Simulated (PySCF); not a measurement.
# TlF (SMILES [F][Tl]): a chain of runs

We compute a geometry optimisation (HF-D3(BJ)/def2-mTZVPP), then the harmonic vibrations, then the energy (CCSD(T)/ma-def2-TZVP), then ionisation energies (EOM-CCSD/LANL08) of TlF. Input form: a Python script.

Program for the calculation: PySCF 2.14.0.

**What was measured.**

Huber and Herzberg, Constants of Diatomic Molecules quotes, for the gas: bond length 2.08444 Å; harmonic wavenumber 477.3 cm⁻¹.

How close the calculation comes is told below.

## (1) The system as given

The species is TlF (2 atoms), meant as a singlet with charge 0. As SMILES, `[F][Tl]`. All atoms were displaced at random from a relaxed shape. The run starts from this shape.

Bond lengths: F1–Tl2 2.169 Å.

## (2) A geometry optimisation at HF-D3(BJ)/def2-mTZVPP (density fitting with def2-universal-jkfit, core potential) (run 1)

Contents of start.xyz:

```xyz
2

F     -0.036008     0.073873    -0.059293
Tl     0.036306     0.017918     2.107479
```

Contents of job.py:

```python
# TlF
from pyscf import gto
from pyscf.geomopt.geometric_solver import kernel as optimise

molecule = gto.Mole()
molecule.atom = 'start.xyz'
molecule.basis = 'def2-mtzvpp'
molecule.verbose = 3
molecule.charge = 0
molecule.ecp = {'Tl': 'def2-svp'}
molecule.max_memory = 1860
molecule.build()

mf = molecule.RHF()
mf = mf.density_fit(auxbasis='def2-universal-jkfit')
mf.disp = 'd3bj'
converged, mol_eq = optimise(mf, maxsteps=100)
print('converged:', converged)
print(mol_eq.tostring())

mf.reset(mol_eq)
molecule = mol_eq
mf.kernel()
e_tot = mf.e_tot
print('Final energy', e_tot)
```

On the command line:

```bash
$ OMP_NUM_THREADS=1 python job.py
```

Log:

```text
maxiter                   100
----------------------------------------------------------
Custom engine selected.
Bonds will be generated from interatomic distances less than 1.20 times sum of covalent radii
6 internal coordinates being used (instead of 6 Cartesians)
Internal coordinate system (atoms numbered from 1):
Distance 1-2
Translation-X 1-2
Translation-Y 1-2
Translation-Z 1-2
Rotation-A 1-2
Rotation-B 1-2
Rotation-C 1-2
> ===== Optimization Info: ====
> Job type: Energy minimization
> Maximum number of optimization cycles: 100
> Initial / maximum trust radius (Angstrom): 0.100 / 0.300
> Convergence Criteria:
> Will converge when all 5 criteria are reached:
>  |Delta-E| < 1.00e-06
>  RMS-Grad  < 3.00e-04
>  Max-Grad  < 4.50e-04
>  RMS-Disp  < 1.20e-03
>  Max-Disp  < 1.80e-03
> === End Optimization Info ===

[... 6 lines left out ...]
WARN: Mole.unit (angstrom) is changed to Bohr
[... 1 line left out ...]
converged SCF energy = -271.045411458622
[... 6 lines left out ...]
Step    0 : Gradient = 1.607e-02/1.607e-02 (rms/max) Energy = -271.0454114586
[... 7 lines left out ...]
converged SCF energy = -271.046363990911
[... 14 lines left out ...]
converged SCF energy = -271.046456024036
[... 14 lines left out ...]
converged SCF energy = -271.046458541177
[... 9 lines left out ...]
Geometry optimization cycle 5
Cartesian coordinates (Angstrom)
 Atom        New coordinates             dX        dY        dZ
   F  -0.034917   0.073029  -0.026600    0.000002 -0.000002  0.000067
  Tl   0.035215   0.018762   2.074786   -0.000002  0.000002 -0.000067
converged SCF energy = -271.046458546075
--------------- DFRHF_Scanner gradients ---------------
         x                y                z
0 F     0.0000000022    -0.0000000017     0.0000000667
1 Tl    -0.0000000022     0.0000000017    -0.0000000667
----------------------------------------------
cycle 5: E = -271.046458546  dE = -4.89769e-09  norm(grad) = 9.44004e-08
Step    4 : Displace = 6.699e-05/6.699e-05 (rms/max) Trust = 2.000e-01 (+) Grad = 6.675e-08/6.675e-08 (rms/max) E (change) = -271.0464585461 (-4.898e-09) Quality = 1.013
Hessian Eigenvalues: 5.00000e-02 5.00000e-02 5.00000e-02 ... 5.00000e-02 5.00000e-02 1.50852e-01
Converged! =D

converged: True
F          -0.03491690        0.07302873       -0.02660001
Tl          0.03521490        0.01876227        2.07478601
converged SCF energy = -271.046458546077
Final energy -271.04645854607696
```

Run time: 14 s. Hardware: 1 thread of Intel Xeon at 2.50GHz (Skylake/Cascade Lake), shared host; peak memory 0.18 GiB.

The path in brief:

| step | energy from the first frame kept (eV) | largest force (eV/Å) |
| --- | --- | --- |
| 0 | 0.0000 | 0.8262 |
| 1 | -0.0259 | 0.2840 |
| 2 | -0.0284 | 0.0448 |
| 3 | -0.0285 | 0.0020 |
| 4 | -0.0285 | 0.0000 |

After the run. Bond lengths: F1–Tl2 2.103 Å.

## (3) The harmonic vibrations at HF-D3(BJ)/def2-mTZVPP (density fitting with def2-universal-jkfit, core potential) (run 2)

Contents of start.xyz:

```xyz
2
FTl
F      0.000000     0.000000    -1.051628
Tl     0.000000     0.000000     1.051628
```

Contents of run.py:

```python
# TlF
from pyscf import gto, scf, symm
from pyscf.hessian import thermo

mol = gto.M(
    atom='start.xyz',
    charge=0,
    max_memory=1860,
    basis='def2-mtzvpp',
    spin=0,
    ecp={'Tl': 'def2-svp'},
    verbose=3,
)

mf = scf.RHF(mol)
mf = mf.density_fit(auxbasis='def2-universal-jkfit')
mf.disp = 'd3bj'
mf.kernel()

e_tot = mf.e_tot
print('E = %.10f Eh' % e_tot)
hess = mf.Hessian().kernel()
modes = thermo.harmonic_analysis(mol, hess)
thermo.dump_normal_mode(mol, modes)
symm.geom.TOLERANCE = 1e-3  # for the symmetry number
th = thermo.thermo(mf, modes['freq_au'], 298.15, 101325)
thermo.dump_thermo(mol, th)
```

On the command line:

```bash
$ OMP_NUM_THREADS=1 python run.py
```

Log:

```text
converged SCF energy = -271.046458546077
E = -271.0464585461 Eh

WARN: DFTD3 does not support analytical Hessian, using finite difference

WARN: Mole.unit (angstrom) is changed to Bohr

Mode                                 0
Irrep
Freq [cm^-1]                      480.6201
Reduced mass [au]                  20.5865
Force const [Dyne/A]                2.8018
Char temp [K]                     691.5054
Normal mode                   x     y     z
       0   F                 0.00  0.00 -0.22
       1  Tl                 0.00  0.00  0.02
temperature 298.1500 [K]
pressure 101325.00 [Pa]
Rotational constants [GHz] inf 6.57232 6.57232
Symmetry number 1
Zero-point energy (ZPE) 0.00109 [Eh]   2874.747 [J/mol]
                           tot       elec      trans        rot        vib
Entropy [J/mol/K]       244.448      0.000    176.204     65.280      2.964
Cv [J/mol/K]             26.196      0.000     12.472      8.314      5.410
Cp [J/mol/K]             34.511      0.000     20.786      8.314      5.410
Internal energy [J/mol]                      3718.434   2478.956   3501.821
Internal energy [Eh]   -271.04276  -271.04646
Enthalpy [J/mol]                             6197.391   2478.956   3501.821
Enthalpy [Eh]          -271.04182
Gibbs free energy [J/mol]                  -46337.694 -16984.424   2618.130
Gibbs free energy [Eh] -271.06958
```

It took 19 s on 1 thread of Intel Xeon at 2.50GHz (Skylake/Cascade Lake), shared host; peak memory 0.35 GiB.

## (4) A single-point energy at CCSD(T)/ma-def2-TZVP (core potential) (run 3)

Contents of job.py:

```python
from pyscf import gto, cc

mol = gto.Mole()
mol.atom = 'F -0.034917 0.073029 -0.026600; Tl 0.035215 0.018762 2.074786'
mol.ecp = {'Tl': 'def2-svp'}
mol.basis = 'ma-def2-tzvp'
mol.max_memory = 1860
mol.verbose = 4
mol.build()

mf = mol.RHF()
mf.kernel()

mycc = cc.CCSD(mf, frozen=5)
mycc.kernel()
e_t = mycc.ccsd_t()
energy = mycc.e_tot + e_t
print('E = %.10f Eh' % energy)
```

On the command line:

```bash
$ OMP_NUM_THREADS=1 python job.py
```

Log:

```text
PySCF version 2.14.0

[INPUT] num. atoms = 2
[INPUT] num. electrons = 30
[INPUT] charge = 0
[INPUT] spin (= nelec alpha-beta = 2S) = 0
[INPUT] symmetry False subgroup None
[INPUT] Mole.unit = angstrom
[INPUT] Symbol           X                Y                Z      unit          X                Y                Z       unit  Magmom
[INPUT]  1 F     -0.034917000000   0.073029000000  -0.026600000000 AA   -0.065983567091   0.138004809151  -0.050266714913 Bohr   0.0
[INPUT]  2 Tl     0.035215000000   0.018762000000   2.074786000000 AA    0.066546705477   0.035455041549   3.920777307082 Bohr   0.0

nuclear repulsion = 47.552216505037
number of shells = 31
number of NR pGTOs = 145
number of NR cGTOs = 89
basis = ma-def2-tzvp
ecp = {'Tl': 'def2-svp'}

[... 39 lines left out ...]
converged SCF energy = -271.043882885808
[... 12 lines left out ...]
Init t2, MP2 energy = -271.66718241009  E_corr(MP2) -0.62329952428154
[... 14 lines left out ...]
CCSD converged
[... 2 lines left out ...]
E = -271.6538057708 Eh
```

Run time: 36 s. Hardware: 1 thread of Intel Xeon at 2.50GHz (Skylake/Cascade Lake), shared host; peak memory 0.46 GiB.

## (5) Ionisation energies at EOM-CCSD/LANL08 (core potential, root kind ip) (run 4)

Contents of mol.xyz:

```xyz
2

F     -0.034917     0.073029    -0.026600
Tl     0.035215     0.018762     2.074786
```

Contents of input.py:

```python
import numpy
from pyscf import gto, cc

mol = gto.M(
    atom='mol.xyz',
    basis={'default': 'lanl08', 'F': '6-311g**'},
    ecp={'Tl': 'lanl08'},
    verbose=3,
    max_memory=1860,
    charge=0,
)

calc0 = mol.RHF()
calc0.kernel()

mycc = cc.CCSD(calc0, frozen=1)
mycc.kernel()
energy = mycc.e_tot
print('E(%s) = %.9f' % ('EOM-CCSD', energy))

e, vec = mycc.ipccsd(nroots=2)
roots = numpy.atleast_1d(e) * 27.211386
print('EOM-IP-CCSD roots (eV)')
for i, w in enumerate(roots, 1):
    print('%3d %10.4f' % (i, w))
```

On the command line:

```bash
$ OMP_NUM_THREADS=1 python input.py
```

Log:

```text
converged SCF energy = -149.640993216296
E(CCSD) = -150.0324904510082  E_corr = -0.391497234711818
E(EOM-CCSD) = -150.032490451
EOM-IP-CCSD roots (eV)
  1     9.4793
  2    10.6975
```

It took 4.8 s on 1 thread of Intel Xeon at 2.50GHz (Skylake/Cascade Lake), shared host; peak memory 0.15 GiB.

## (6) What came out

| quantity | value |
| --- | --- |
| run 1, HF-D3(BJ)/def2-mTZVPP: total energy at the end | -271.04646 Eh |
| run 1, HF-D3(BJ)/def2-mTZVPP: dipole moment | 4.40 D |
| run 1, HF-D3(BJ)/def2-mTZVPP: HOMO energy | -10.55 eV |
| run 1, HF-D3(BJ)/def2-mTZVPP: LUMO energy | 0.57 eV |
| run 1, HF-D3(BJ)/def2-mTZVPP: HOMO–LUMO gap | 11.12 eV |
| run 1, HF-D3(BJ)/def2-mTZVPP: bond length | 2.103 Å |
| run 1, HF-D3(BJ)/def2-mTZVPP: dispersion energy | -15.34 kJ/mol |
| run 2, HF-D3(BJ)/def2-mTZVPP: harmonic wavenumber | 481 cm⁻¹ |
| run 2, HF-D3(BJ)/def2-mTZVPP: zero-point energy | 2.9 kJ/mol |
| run 2, HF-D3(BJ)/def2-mTZVPP: ideal-gas entropy at 298.15 K (symmetry number 1 as used) | 58.4 cal/(mol K) |
| run 3, CCSD(T)/ma-def2-TZVP: total energy | -271.65381 Eh |
| run 3, CCSD(T)/ma-def2-TZVP: dipole moment (Hartree–Fock density) | 4.53 D |
| run 3, CCSD(T)/ma-def2-TZVP: HOMO energy (Hartree–Fock orbitals) | -10.61 eV |
| run 3, CCSD(T)/ma-def2-TZVP: LUMO energy (Hartree–Fock orbitals) | 0.27 eV |
| run 3, CCSD(T)/ma-def2-TZVP: HOMO–LUMO gap (Hartree–Fock orbitals) | 10.88 eV |
| run 3, CCSD(T)/ma-def2-TZVP: correlation energy (5 core orbitals frozen) | -609.9 mEh |
| run 3, CCSD(T)/ma-def2-TZVP: (T) correction | -15.96 mEh |
| run 3, CCSD(T)/ma-def2-TZVP: T1 diagnostic | 0.018 |
| run 4, EOM-CCSD/LANL08: ground-state or mean-field energy | -150.03249 Eh |
| run 4, EOM-CCSD/LANL08: dipole moment (Hartree–Fock density) | 4.65 D |
| run 4, EOM-CCSD/LANL08: HOMO energy (Hartree–Fock orbitals) | -10.02 eV |
| run 4, EOM-CCSD/LANL08: LUMO energy (Hartree–Fock orbitals) | 0.90 eV |
| run 4, EOM-CCSD/LANL08: HOMO–LUMO gap (Hartree–Fock orbitals) | 10.92 eV |
| run 4, EOM-CCSD/LANL08: correlation energy (1 core orbital frozen) | -391.5 mEh |
| run 4, EOM-CCSD/LANL08: T1 diagnostic | 0.014 |
| run 4, EOM-CCSD/LANL08: first ionisation energy | 9.48 eV |

The optimisation (run 1, HF-D3(BJ)/def2-mTZVPP) took 4 steps and changed the energy by -0.028 eV. The one mode (run 2, HF-D3(BJ)/def2-mTZVPP) is real, so the shape is a minimum at this level. At HF-D3(BJ)/def2-mTZVPP: Experiment gives 477 cm⁻¹ for the harmonic wavenumber (Huber and Herzberg, Constants of Diatomic Molecules), so the computed value is 3 cm⁻¹ (0.7 %) too high. The triples (run 3, CCSD(T)/ma-def2-TZVP) make up 2.6 % of the correlation energy.
